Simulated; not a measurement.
# ZrO2: As on a Zr site, part 2 of 4

What does As on a Zr site do to the electrons of ZrO2 (Pnma host)? The defect is relaxed in a supercell and its densities are compared with the perfect crystal's.

DFT PBE, scalar-relativistic, plane waves, PAW. Earlier steps stand in the parts before.

## Step 3: Relaxing the defect cell

Atoms within 3.2 Å of the site are nudged at random by about 0.03 Å, and the nearest get small starting moments, so that symmetry and spin can break.

Changes to input.yaml since step 2:

```diff
@@ -6,3 +6,3 @@
   atoms:
-    - { symbol: Zr, position: [0.830432, 0.125, 0.071977] }
+    - { symbol: As, position: [0.8283773721, 0.1257871811, 0.0734220025], spin: 0.5 }
     - { symbol: Zr, position: [0.830432, 0.125, 0.571977] }
@@ -22,3 +22,3 @@
     - { symbol: Zr, position: [0.169568, 0.875, 0.928023] }
-    - { symbol: O, position: [0.10998, 0.125, 0.054223] }
+    - { symbol: O, position: [0.1093353589, 0.122407343, 0.0538483905], spin: 0.5 }
     - { symbol: O, position: [0.10998, 0.125, 0.554223] }
@@ -30,7 +30,7 @@
     - { symbol: O, position: [0.356636, 0.875, 0.565475] }
-    - { symbol: O, position: [0.856636, 0.375, 0.184525] }
+    - { symbol: O, position: [0.8547523517, 0.3807525214, 0.1834103412], spin: 0.5 }
     - { symbol: O, position: [0.856636, 0.375, 0.684525] }
-    - { symbol: O, position: [0.856636, 0.875, 0.184525] }
+    - { symbol: O, position: [0.8478117656, 0.8698937592, 0.1834402653], spin: 0.5 }
     - { symbol: O, position: [0.856636, 0.875, 0.684525] }
-    - { symbol: O, position: [0.60998, 0.125, 0.195777] }
+    - { symbol: O, position: [0.6134340981, 0.1265795419, 0.1952997202], spin: 0.5 }
     - { symbol: O, position: [0.60998, 0.125, 0.695777] }
@@ -47,3 +47,3 @@
     - { symbol: O, position: [0.643364, 0.125, 0.434525] }
-    - { symbol: O, position: [0.643364, 0.125, 0.934525] }
+    - { symbol: O, position: [0.6380697716, 0.1214883122, 0.9325446594], spin: 0.5 }
     - { symbol: O, position: [0.643364, 0.625, 0.434525] }
@@ -51,5 +51,7 @@
     - { symbol: O, position: [0.89002, 0.375, 0.445777] }
-    - { symbol: O, position: [0.89002, 0.375, 0.945777] }
+    - { symbol: O, position: [0.8914120255, 0.372364187, 0.9463699898] }
     - { symbol: O, position: [0.89002, 0.875, 0.445777] }
-    - { symbol: O, position: [0.89002, 0.875, 0.945777] }
+    - { symbol: O, position: [0.893334019, 0.8749569904, 0.9480867938] }
+magnetization:
+  spin_polarized: true
 basis:
@@ -67,5 +69,10 @@
   stress: false
-  eigenvalues: true
+  eigenvalues: false
   bader: false
-  write_density: true
+  write_density: false
   volumetric_format: npy
+  populations: true
+relax:
+  adjacent_minimum: "off"
+  max_steps: 30
+  f_tol: 0.05
```

The run is started by

```console
dft run input.yaml --threads 4 --pin off --max-ram 10240MiB --backend cpu --events-out ev --progress --plain --runs-dir out
```

The program printed:

```text
settings of this run that can trade accuracy for cost: output.eigenvalues: false. Do not mix this run's numbers with those of runs without the same settings; the input reference describes each key
Warning: RAYON_NUM_THREADS=4 ignored (pool sized by the plan → 4); use --threads N
Engine: dft, x86_64-unknown-linux-gnu
Pseudopotentials: kind: paw
Pseudopotential: As, paw, valence charge 15, recommended cutoff 420 eV (normal), As.paw
Pseudopotential: Zr, paw, valence charge 12, recommended cutoff 420 eV (normal), Zr.paw
Pseudopotential: O, paw, valence charge 6, recommended cutoff 420 eV (normal), O.paw
Functional definition: PBE
  parameter kappa = 0.804
  parameter beta = 0.06672455060314922
  exchange = pbe_x(kappa = kappa, mu = beta*pi^2/3)
  correlation = pbe_c(beta = beta)
Crystal: 48 atoms, lattice volume = 573.643 Å³
Basis set: ecut = 420 eV, 11187 PW (Γ), exchange–correlation on 108×96×150 points (8 copies of the dense FFT grid, shifted against one another)
Bands: 243, of which v1, the nominal top of the filled ones, is band 194 counted from 1 (193 counted from 0)
Symmetry: 1 space group operations
Space group: P1 (ITA 1), of the structure as read, at distance tolerance 8.3e-5 Å
Magnetic group: BNS 1.1 (UNI 1), of the structure as read, at distance tolerance 8.3e-5 Å
k-points: 4
Non-local potential: As, projectors of the file, l = 0: 2, l = 1: 2, l = 2: 3, l = 3: 1
Non-local potential: Zr, projectors of the file, l = 0: 3, l = 1: 2, l = 2: 2, l = 3: 2
Non-local potential: O, projectors of the file, l = 0: 2, l = 1: 2, l = 2: 1
PAW form: soft (Blöchl's): semilocal exchange-correlation on the pseudo side does not see the compensation charge
PAW one-centre angular grid: As, 590 points (default); XC on 64 Gauss nodes
PAW one-centre angular grid: Zr, 590 points (default); XC on 64 Gauss nodes
PAW one-centre angular grid: O, 110 points (default); XC on 64 Gauss nodes
Initial density: superposition of atomic densities (chi_scale 0.1, normalization cell, long waves kept (reshape's long-wave potential 0.39 eV rms))
Starting moments: Σ|m| = 3 μB on 6 of 48 sites
Initial wavefunctions: pseudopotential atomic-orbital guess
Functional: x = pbe(κ = 0.804, μ = 0.2195149727645171), c = pbe(β = 0.06672455060314922)
SCF iter   1: F=—  HF=-85846.576482 eV  |F-HF|=—  |Δ(HF+E_count)|=         —  Δρ=3.69e-2 (↑3.69e-2 ↓3.08e-2)  dr2=4.66e1  dr2_m=5.16e-1  M=0.511 μB ∫|m|=1.097 μB  β_m=0.30  ethr=3.10e-3  ⟨swp⟩=5.8  Hψ=7186  notcnv=0  defer=96
Mixer restart at iter 1: flushing history
preconditioner: auto → Resta (q_TF=auto, 2.555 Å⁻¹)  ε∞=5.9  [insulator: Δε(μ)=0.148 eV  Ē_g=11.194 eV  σ=0.050 eV  W_gap=0.51  n_scr=158 (ndim 8)  ℏωp=24.9 eV  f_vac=0.000  D(μ)=6.00/eV (n_scr^D=28)  ε∞_Penn≈5.9]
spin=Collinear: Resta preconditioning applied to the charge; magnetization (m = ρ↑ − ρ↓) channel mixes plain (no charge-response kernel on spin).
SCF iter   2: F=—  HF=-85841.583203 eV  |F-HF|=—  |Δ(HF+E_count)|=    4.99e0  Δρ=2.24e-2 (↑2.24e-2 ↓2.23e-2)  dr2=1.80e1  dr2_m=2.90e-1  M=0.640 μB ∫|m|=0.996 μB  β_m=0.51  ethr=3.10e-3  ⟨swp⟩=2.4  Hψ=2797  notcnv=0  defer=334
SCF iter   3: F=—  HF=-85845.714373 eV  |F-HF|=—  |Δ(HF+E_count)|=    4.13e0  Δρ=9.17e-3 (↑8.33e-3 ↓9.17e-3)  dr2=2.11e0  dr2_m=3.76e-2  M=0.794 μB ∫|m|=0.918 μB  β_m=0.62  ethr=3.10e-3  ⟨swp⟩=3.0  Hψ=3115  notcnv=0  defer=324
SCF iter   4: F=—  HF=-85846.425426 eV  |F-HF|=—  |Δ(HF+E_count)|=   7.11e-1  Δρ=3.34e-3 (↑3.34e-3 ↓3.27e-3)  dr2=2.36e-1  dr2_m=2.82e-3  M=0.802 μB ∫|m|=0.885 μB  β_m=0.79  ethr=5.44e-4  ⟨swp⟩=3.2  Hψ=3291  notcnv=0  defer=335
SCF iter   5: F=—  HF=-85846.535948 eV  |F-HF|=—  |Δ(HF+E_count)|=         —  Δρ=2.11e-3 (↑2.11e-3 ↓2.11e-3)  dr2=9.65e-2  dr2_m=5.96e-5  M=0.801 μB ∫|m|=0.878 μB  β_m=0.79  ethr=6.10e-5  ⟨swp⟩=2.0  Hψ=2900  notcnv=0  defer=335
SCF iter   6: F=—  HF=-85846.536300 eV  |F-HF|=—  |Δ(HF+E_count)|=   3.51e-4  Δρ=9.77e-4 (↑9.01e-4 ↓9.77e-4)  dr2=1.82e-2  dr2_m=1.21e-4  M=0.801 μB ∫|m|=0.877 μB  β_m=0.71  ethr=2.49e-5  ⟨swp⟩=2.0  Hψ=3005  notcnv=0  defer=335
SCF iter   7: F=—  HF=-85846.536181 eV  |F-HF|=—  |Δ(HF+E_count)|=   1.19e-4  Δρ=2.96e-4 (↑2.63e-4 ↓2.96e-4)  dr2=1.96e-3  dr2_m=2.63e-5  M=0.799 μB ∫|m|=0.875 μB  β_m=0.85  ethr=4.72e-6  ⟨swp⟩=2.0  Hψ=2831  notcnv=0  defer=335
SCF iter   8: F=—  HF=-85846.538424 eV  |F-HF|=—  |Δ(HF+E_count)|=   2.24e-3  Δρ=2.76e-4 (↑2.76e-4 ↓2.72e-4)  dr2=1.40e-3  dr2_m=1.01e-6  M=0.799 μB ∫|m|=0.875 μB  β_m=0.69  ethr=5.07e-7  ⟨swp⟩=2.0  Hψ=3373  notcnv=0  defer=335
SCF iter   9: F=—  HF=-85846.538502 eV  |F-HF|=—  |Δ(HF+E_count)|=   7.83e-5  Δρ=4.61e-5 (↑4.45e-5 ↓4.61e-5)  dr2=3.79e-5  dr2_m=5.28e-7  M=0.798 μB ∫|m|=0.874 μB  β_m=0.84  ethr=3.61e-7  ⟨swp⟩=2.0  Hψ=2963  notcnv=0  defer=335
SCF iter  10: F=—  HF=-85846.538567 eV  |F-HF|=—  |Δ(HF+E_count)|=   6.45e-5  Δρ=2.20e-5 (↑2.20e-5 ↓2.12e-5)  dr2=8.05e-6  dr2_m=7.78e-8  M=0.797 μB ∫|m|=0.873 μB  β_m=0.80  ethr=9.80e-9  ⟨swp⟩=2.0  Hψ=3373  notcnv=0  defer=335
SCF iter  11: F=-85846.538570 eV  HF=-85846.538571 eV  |F-HF|=7.35e-7  |Δ(HF+E_count)|=   3.88e-6  Δρ=1.01e-5 (↑9.16e-6 ↓1.01e-5)  dr2=1.80e-6  dr2_m=2.91e-8  M=0.797 μB ∫|m|=0.873 μB  ethr=2.08e-9  ⟨swp⟩=1.0  Hψ=5349  notcnv=0
SCF 1 converged in 11 iterations: F = -85846.538570 eV  dr2 = 1.80e-6
relax step   1: F+E_penalty+E_count = -85846.53857009 eV  Δ(F+E_penalty+E_count) = +0.000e0 eV  max|allowed force component| = 1.141e0 eV/Å  Δτ_max = 0.0000 Å  (11 SCF iters, dr2 threshold 6.25e-5 eV, accepted)
[... from here on, the SCF cycles and remarks between the steps are left out ...]
relax step   2: F+E_penalty+E_count = -85846.71915698 eV  Δ(F+E_penalty+E_count) = -1.806e-1 eV  max|allowed force component| = 4.593e-1 eV/Å  Δτ_max = 0.0999 Å  (7 SCF iters, dr2 threshold 8.14e-5 eV, accepted)
relax step   3: F+E_penalty+E_count = -85846.84315835 eV  Δ(F+E_penalty+E_count) = -1.240e-1 eV  max|allowed force component| = 6.265e-1 eV/Å  Δτ_max = 0.1001 Å  (15 SCF iters, dr2 threshold 1.32e-5 eV, accepted)
relax step   4: F+E_penalty+E_count = -85846.86576885 eV  Δ(F+E_penalty+E_count) = -2.261e-2 eV  max|allowed force component| = 8.320e-1 eV/Å  Δτ_max = 0.1963 Å  (7 SCF iters, dr2 threshold 6.36e-5 eV, accepted)
relax step   5: F+E_penalty+E_count = -85846.58763481 eV  Δ(F+E_penalty+E_count) = +2.781e-1 eV  max|allowed force component| = 2.089e0 eV/Å  Δτ_max = 0.2000 Å  (7 SCF iters, dr2 threshold 1.00e-4 eV, rejected (line search))
relax step   6: F+E_penalty+E_count = -85846.99518643 eV  Δ(F+E_penalty+E_count) = -1.294e-1 eV  max|allowed force component| = 1.862e-1 eV/Å  Δτ_max = 0.1000 Å  (11 SCF iters, accepted)
relax step   7: F+E_penalty+E_count = -85847.00275819 eV  Δ(F+E_penalty+E_count) = -7.572e-3 eV  max|allowed force component| = 1.370e-1 eV/Å  Δτ_max = 0.0494 Å  (9 SCF iters, accepted)
relax step   8: F+E_penalty+E_count = -85847.00511512 eV  Δ(F+E_penalty+E_count) = -2.357e-3 eV  max|allowed force component| = 1.211e-1 eV/Å  Δτ_max = 0.0267 Å  (9 SCF iters, accepted)
relax step   9: F+E_penalty+E_count = -85847.00699887 eV  Δ(F+E_penalty+E_count) = -1.884e-3 eV  max|allowed force component| = 2.393e-2 eV/Å  Δτ_max = 0.0167 Å  (5 SCF iters, dr2 threshold 7.94e-6 eV, accepted)
relax step  10: F+E_penalty+E_count = -85847.00699952 eV  Δ(F+E_penalty+E_count) = -6.445e-7 eV  max|allowed force component| = 2.378e-2 eV/Å  Δτ_max = 0.0000 Å  (4 SCF iters, accepted)
SCF converged after 4 iterations
Magnetization: 0.9999 μB (193.9999 up, 193.0001 down)
Absolute magnetization: 1.0707 μB (∫|ρ↑−ρ↓|, with the PAW one-centre terms)
Spin contamination: 0.0017 ħ² per cell (⟨S²⟩ above its minimum at these occupations)
Per-site moments (μB) at R_I (Å): [(0.127465900659151, 0.7739231412461722), (0.00025379812045477274, 0.8541703342830017), (0.001659127604291575, 0.8486128805517716), (0.0001572041405046857, 0.8520478359639859), (0.005182020181727772, 0.8470171917925788), (-9.460212345640452e-5, 0.8577763624043333), (0.0014586586689474851, 0.8532146719837205), (0.0003278671518680032, 0.8475108873281025), (0.0031770494370225778, 0.8759025650812637), (0.005853583223211946, 0.8627967387571308), (0.0031926823945515504, 0.8760222889172158), (0.005856500354839974, 0.8627878865722585), (7.783141758681626e-5, 0.8524462594808963), (0.000631267947580004, 0.859031970497553), (7.80160400770526e-5, 0.8524570536909047), (0.0006329352552776412, 0.8590608071898881), (0.09005375253316861, 0.8005354785256522), (0.0009455571875582296, 0.88750602199601), (-6.3050474041450106e-6, 0.8793966875129865), (-6.4186450927230616e-6, 0.8922399402337252), (0.004930774975102588, 0.859031970497553), (0.00043484313908573595, 0.8524462594808963), (0.0049361647699024454, 0.8590608071898881), (0.00043498764581394574, 0.8524570536909047), (0.08882314391859414, 0.7739231412461722), (9.082201635073348e-5, 0.8627967387571308), (0.0888078982024636, 0.7740424250969625), (9.160478271347609e-5, 0.8627878865722585), (0.03270051098314016, 0.8692170575047158), (0.015598490202244486, 0.8902351597006152), (0.0067947745006298665, 0.8890285481851811), (0.0005761166891945749, 0.881210938950307), (0.0032800594775532223, 0.8809771464560012), (0.00411807302764114, 0.8939565678691882), (0.0032864446739119496, 0.8811269618270849), (0.0041180757387433735, 0.8940079762166803), (0.0009360461581891601, 0.8470171917925788), (0.0029303087922210955, 0.8577763624043333), (0.0024813933760385117, 0.8532146719837205), (0.0019166634230895444, 0.8475108873281025), (0.0067345527611727355, 0.8541703342830017), (0.22862870553462097, 0.8737282948423768), (-0.00045132425376730905, 0.8520478359639859), (0.007082992272437133, 0.8486128805517716), (0.0008102907852671306, 0.8841555840950431), (0.0035950573271973075, 0.8670169397623212), (0.0008118882402171764, 0.8841219869715143), (0.0036053308130062534, 0.8669968738548008)]
Free energy (F): -85847.007000 eV
Harris-Foulkes:  -85847.007000 eV  (|F-HF|=1.19e-9)
Internal energy: -85847.006984 eV  (E = F + TS)
E sigma→0 (E₀):  -85847.006992 eV
Entropy (-TS):   -0.000015 eV (-0.000 meV/atom)
Fermi energy:    11.426246 eV
--- Per-component energies (eV) ---
  E_band       = -1732.032665
  E_kinetic    = 10759.602376
  E_local      = -22312.072286  (includes V_loc(G=0)·N_el)
  E_nonlocal   = 2001.066593
  E_hartree    = 7957.433876
  E_xc         = -4901.030574
  E_vxc        = -6002.646637  (∫ρ·V_xc dr)
  E_paw        = -51186.513893  (= ΣΔE_a)
  E_vpaw       = -2092.929362  (= ΣTr[D̂ρ^β])
  E_aug_tail   = 0.079466  (compensation charges beyond the density's cutoff)
  E_ewald      = -28165.572542
  E_smearing   = -0.000015  (= −TS)
  E_closure    = 0.000000  (closes the sum)
  Σ components = -85847.007000   (vs F -85847.007000, Δ=0.00e0)
--- Forces (eV/Å), atoms counted from 1 ---
  atom   1  As    -0.00459667    -0.00127896     0.00986487
  atom   2  Zr     0.00018490    -0.00045471     0.00385172
  atom   3  Zr    -0.00355737     0.00110645     0.00840910
  atom   4  Zr    -0.00797654    -0.00019780    -0.00136662
  atom   5  Zr    -0.00811231    -0.00000180    -0.00305359
  atom   6  Zr    -0.00004401    -0.00077155     0.00365100
  atom   7  Zr    -0.00432195     0.00054792    -0.00078996
  atom   8  Zr    -0.00710861     0.00090048     0.01126475
  atom   9  Zr     0.01243926    -0.00261855    -0.02378284
  atom  10  Zr     0.00975621     0.00017190     0.00711390
  atom  11  Zr     0.00564820     0.00071174    -0.01788004
  atom  12  Zr     0.00832545    -0.00040996     0.00610486
  atom  13  Zr    -0.00618273     0.00065642    -0.00796072
  atom  14  Zr     0.00053167     0.00467144     0.00116110
  atom  15  Zr    -0.00392901    -0.00040149    -0.00807012
  atom  16  Zr     0.00138479    -0.00393142     0.00022698
  atom  17  O     -0.01106479     0.00129405     0.00239196
  atom  18  O      0.00241812     0.00040020    -0.00179638
  atom  19  O      0.00360380    -0.00062740     0.00476662
  atom  20  O      0.00136487    -0.00001206    -0.00041323
  atom  21  O     -0.00330690    -0.00032504    -0.00356242
  atom  22  O      0.00402969    -0.00033220     0.00269472
  atom  23  O     -0.00413320     0.00050030    -0.00472862
  atom  24  O      0.00360235     0.00067894     0.00274917
  atom  25  O     -0.00282320    -0.00078566     0.00688187
  atom  26  O     -0.00099757    -0.00058408     0.00287173
  atom  27  O     -0.00156534     0.00151391     0.00334255
  atom  28  O     -0.00079177     0.00091724     0.00241895
  atom  29  O      0.00469050     0.00076736     0.00390125
  atom  30  O     -0.00231616    -0.00003204     0.00084891
  atom  31  O      0.00179307    -0.00067518     0.00074947
  atom  32  O     -0.00017932     0.00000741    -0.00060332
  atom  33  O      0.00619848     0.00349713     0.00378263
  atom  34  O      0.00167158    -0.00506682    -0.00261234
  atom  35  O      0.00500516    -0.00233640     0.00501146
  atom  36  O      0.00154580     0.00540811    -0.00163179
  atom  37  O      0.00431543     0.00045203     0.00242260
  atom  38  O      0.00777321    -0.00004506    -0.00860719
  atom  39  O      0.00163449     0.00058590     0.00413084
  atom  40  O      0.00421303    -0.00028545    -0.01088027
  atom  41  O     -0.00170967    -0.00065942    -0.00143199
  atom  42  O     -0.01194208     0.00026525     0.00244556
  atom  43  O     -0.00086336     0.00037579     0.00178208
  atom  44  O     -0.00075164     0.00017547    -0.00177018
  atom  45  O      0.00022557    -0.00240699    -0.00077071
  atom  46  O     -0.00160219    -0.00886506    -0.00176461
  atom  47  O     -0.00038690     0.00152484    -0.00031683
  atom  48  O     -0.00215023     0.00596966    -0.00110949
  max |Σ_I F_I| component: 6.26e-5 eV/Å
--- Relaxed structure (10 steps of the walk, 9 accepted, 0 SCFs on fresh bases) ---
  F+E_penalty+E_count = -85847.00699952 eV   max|allowed force component| = 2.378e-2 eV/Å
  atoms:
    - { symbol: As, position: [0.8412769135151966, 0.12489909654262389, 0.08808116225711317] }
    - { symbol: Zr, position: [0.8305169085480846, 0.12488866654997455, 0.5731354768604293] }
    - { symbol: Zr, position: [0.8289478135107693, 0.6248763019182301, 0.06307810659902001] }
    - { symbol: Zr, position: [0.8300600709910351, 0.6248885232337078, 0.5717783817431525] }
    - { symbol: Zr, position: [0.33088676933067873, 0.12486022986574405, 0.17899672167196679] }
    - { symbol: Zr, position: [0.3301965104104016, 0.12487388784961974, 0.6796561793818754] }
    - { symbol: Zr, position: [0.3299419607832652, 0.6248729372238473, 0.17738084675339896] }
    - { symbol: Zr, position: [0.3341120400273138, 0.6248742750467898, 0.6774314740928291] }
    - { symbol: Zr, position: [0.6681649906102375, 0.3731803092840512, 0.3233341158760559] }
    - { symbol: Zr, position: [0.6712556095595819, 0.3747492203287094, 0.8236712742192539] }
    - { symbol: Zr, position: [0.6682336950229528, 0.8766148792024837, 0.32328532057858145] }
    - { symbol: Zr, position: [0.6712665272334781, 0.8750292797958892, 0.8236816533373832] }
    - { symbol: Zr, position: [0.1702523771963803, 0.3758096638578891, 0.428623632614002] }
    - { symbol: Zr, position: [0.16500734371570727, 0.376731514679951, 0.9259942069454213] }
    - { symbol: Zr, position: [0.17025499127743815, 0.8739189372806832, 0.4286172695591376] }
    - { symbol: Zr, position: [0.16500450643598302, 0.8730142207178903, 0.9260013150949535] }
    - { symbol: O, position: [0.08992752039542505, 0.12486076572461963, 0.054503377665810405] }
    - { symbol: O, position: [0.10993413123274277, 0.12486917375812691, 0.5545325146130388] }
    - { symbol: O, position: [0.11209080764166672, 0.6248930816782865, 0.05527563001356633] }
    - { symbol: O, position: [0.11097760214424751, 0.6248742301491833, 0.5531506185010839] }
    - { symbol: O, position: [0.35044404636359666, 0.3687470262011027, 0.066140651898213] }
    - { symbol: O, position: [0.35817919987100383, 0.3744147683075735, 0.5651501228190152] }
    - { symbol: O, position: [0.35046579276620365, 0.8809936054875335, 0.0661404639732827] }
    - { symbol: O, position: [0.35818029479879243, 0.8753295662350905, 0.565148101581398] }
    - { symbol: O, position: [0.859274991025224, 0.3533612143880467, 0.18111265231023774] }
    - { symbol: O, position: [0.8572599709650481, 0.3745999157881023, 0.6826569490283714] }
    - { symbol: O, position: [0.8593062913819784, 0.8964076992087462, 0.18113011782718305] }
    - { symbol: O, position: [0.8572547647876523, 0.8751660800244753, 0.6826594126528025] }
    - { symbol: O, position: [0.6040084015069337, 0.1248676388704334, 0.20087485991331033] }
    - { symbol: O, position: [0.6104387700092723, 0.1248860156950789, 0.6985708752193738] }
    - { symbol: O, position: [0.6204323500500263, 0.6248914372600592, 0.1962930903234211] }
    - { symbol: O, position: [0.6114723933005636, 0.6248785111512009, 0.6964560296080149] }
    - { symbol: O, position: [0.3908450373267361, 0.3808217660206593, 0.30519634358607456] }
    - { symbol: O, position: [0.3895959434581404, 0.3720660955207127, 0.8047431648674532] }
    - { symbol: O, position: [0.3908633267242813, 0.8689011440556214, 0.30518147038302534] }
    - { symbol: O, position: [0.3895973197603243, 0.8776890333776256, 0.804735398803064] }
    - { symbol: O, position: [0.14670637357432825, 0.12486135116425806, 0.31638497656632814] }
    - { symbol: O, position: [0.13938235266584353, 0.12487999627662814, 0.8158525459801987] }
    - { symbol: O, position: [0.13975521559258428, 0.6248585440376423, 0.31258153674746636] }
    - { symbol: O, position: [0.14701822473900564, 0.6248793525179795, 0.8129949645300477] }
    - { symbol: O, position: [0.6406219029106659, 0.12489120928310596, 0.43742992497466726] }
    - { symbol: O, position: [0.6562435345536146, 0.12489281783159797, 0.9367182633628774] }
    - { symbol: O, position: [0.6413269059007448, 0.6248894824748233, 0.4359299269462468] }
    - { symbol: O, position: [0.6273968787368387, 0.6248866921926958, 0.9379115261508286] }
    - { symbol: O, position: [0.8903431873941976, 0.37502580340998953, 0.4432379406130079] }
    - { symbol: O, position: [0.89219178843075, 0.40127058018933576, 0.9373195061764795] }
    - { symbol: O, position: [0.8903539766194347, 0.874751719644414, 0.44323021414749425] }
    - { symbol: O, position: [0.8921904377036337, 0.8485415748971723, 0.9373258533320464] }
--- Löwdin populations: 48 sites ---
  site symbol       q [e]    m [muB]
     0     As     13.5395     0.2752
     1     Zr     10.5634     0.0013
     2     Zr     10.5572     0.0064
     3     Zr     10.5601     0.0005
     4     Zr     10.5639     0.0126
     5     Zr     10.5552    -0.0006
     6     Zr     10.5457     0.0033
     7     Zr     10.5577     0.0007
     8     Zr     10.5481     0.0093
     9     Zr     10.5576     0.0143
    10     Zr     10.5482     0.0094
    11     Zr     10.5576     0.0143
    12     Zr     10.5584     0.0002
    13     Zr     10.5569     0.0015
    14     Zr     10.5584     0.0002
    15     Zr     10.5569     0.0015
    16      O      6.6971     0.0940
    17      O      6.6871     0.0011
    18      O      6.6813     0.0001
    19      O      6.6877     0.0000
    20      O      6.6515     0.0050
    21      O      6.6542     0.0005
    22      O      6.6514     0.0050
    23      O      6.6542     0.0005
    24      O      6.6730     0.0963
    25      O      6.6500     0.0002
    26      O      6.6729     0.0963
    27      O      6.6500     0.0002
    28      O      6.6897     0.0316
    29      O      6.6808     0.0169
    30      O      6.7037     0.0069
    31      O      6.6878     0.0006
    32      O      6.6811     0.0042
    33      O      6.6911     0.0042
    34      O      6.6812     0.0042
    35      O      6.6911     0.0042
    36      O      6.6524     0.0012
    37      O      6.6509     0.0033
    38      O      6.6591     0.0024
    39      O      6.6334     0.0024
    40      O      6.6496     0.0091
    41      O      6.6390     0.2395
    42      O      6.6554    -0.0006
    43      O      6.6532     0.0090
    44      O      6.6899     0.0006
    45      O      6.6581     0.0023
    46      O      6.6898     0.0006
    47      O      6.6581     0.0024
  spilling = 0.004417 (of n_electrons = 387.000000)
settings of this run that can trade accuracy for cost: output.eigenvalues: false. Do not mix this run's numbers with those of runs without the same settings; the input reference describes each key
```

Run time: 7.6 min. Hardware: 4 threads of Intel Xeon at 2.50GHz (Skylake/Cascade Lake), shared host; peak memory 3.1 GiB.

```tsv
step	energy from step 1 (eV)	largest force component (eV/Å)
1	0.000	1.141
2	-0.181	0.459
3	-0.305	0.626
4	-0.327	0.832
5	-0.049	2.089
6	-0.457	0.186
7	-0.464	0.137
8	-0.467	0.121
9	-0.468	0.024
10	-0.468	0.024
```

(Part 2 of 4 ends here.)
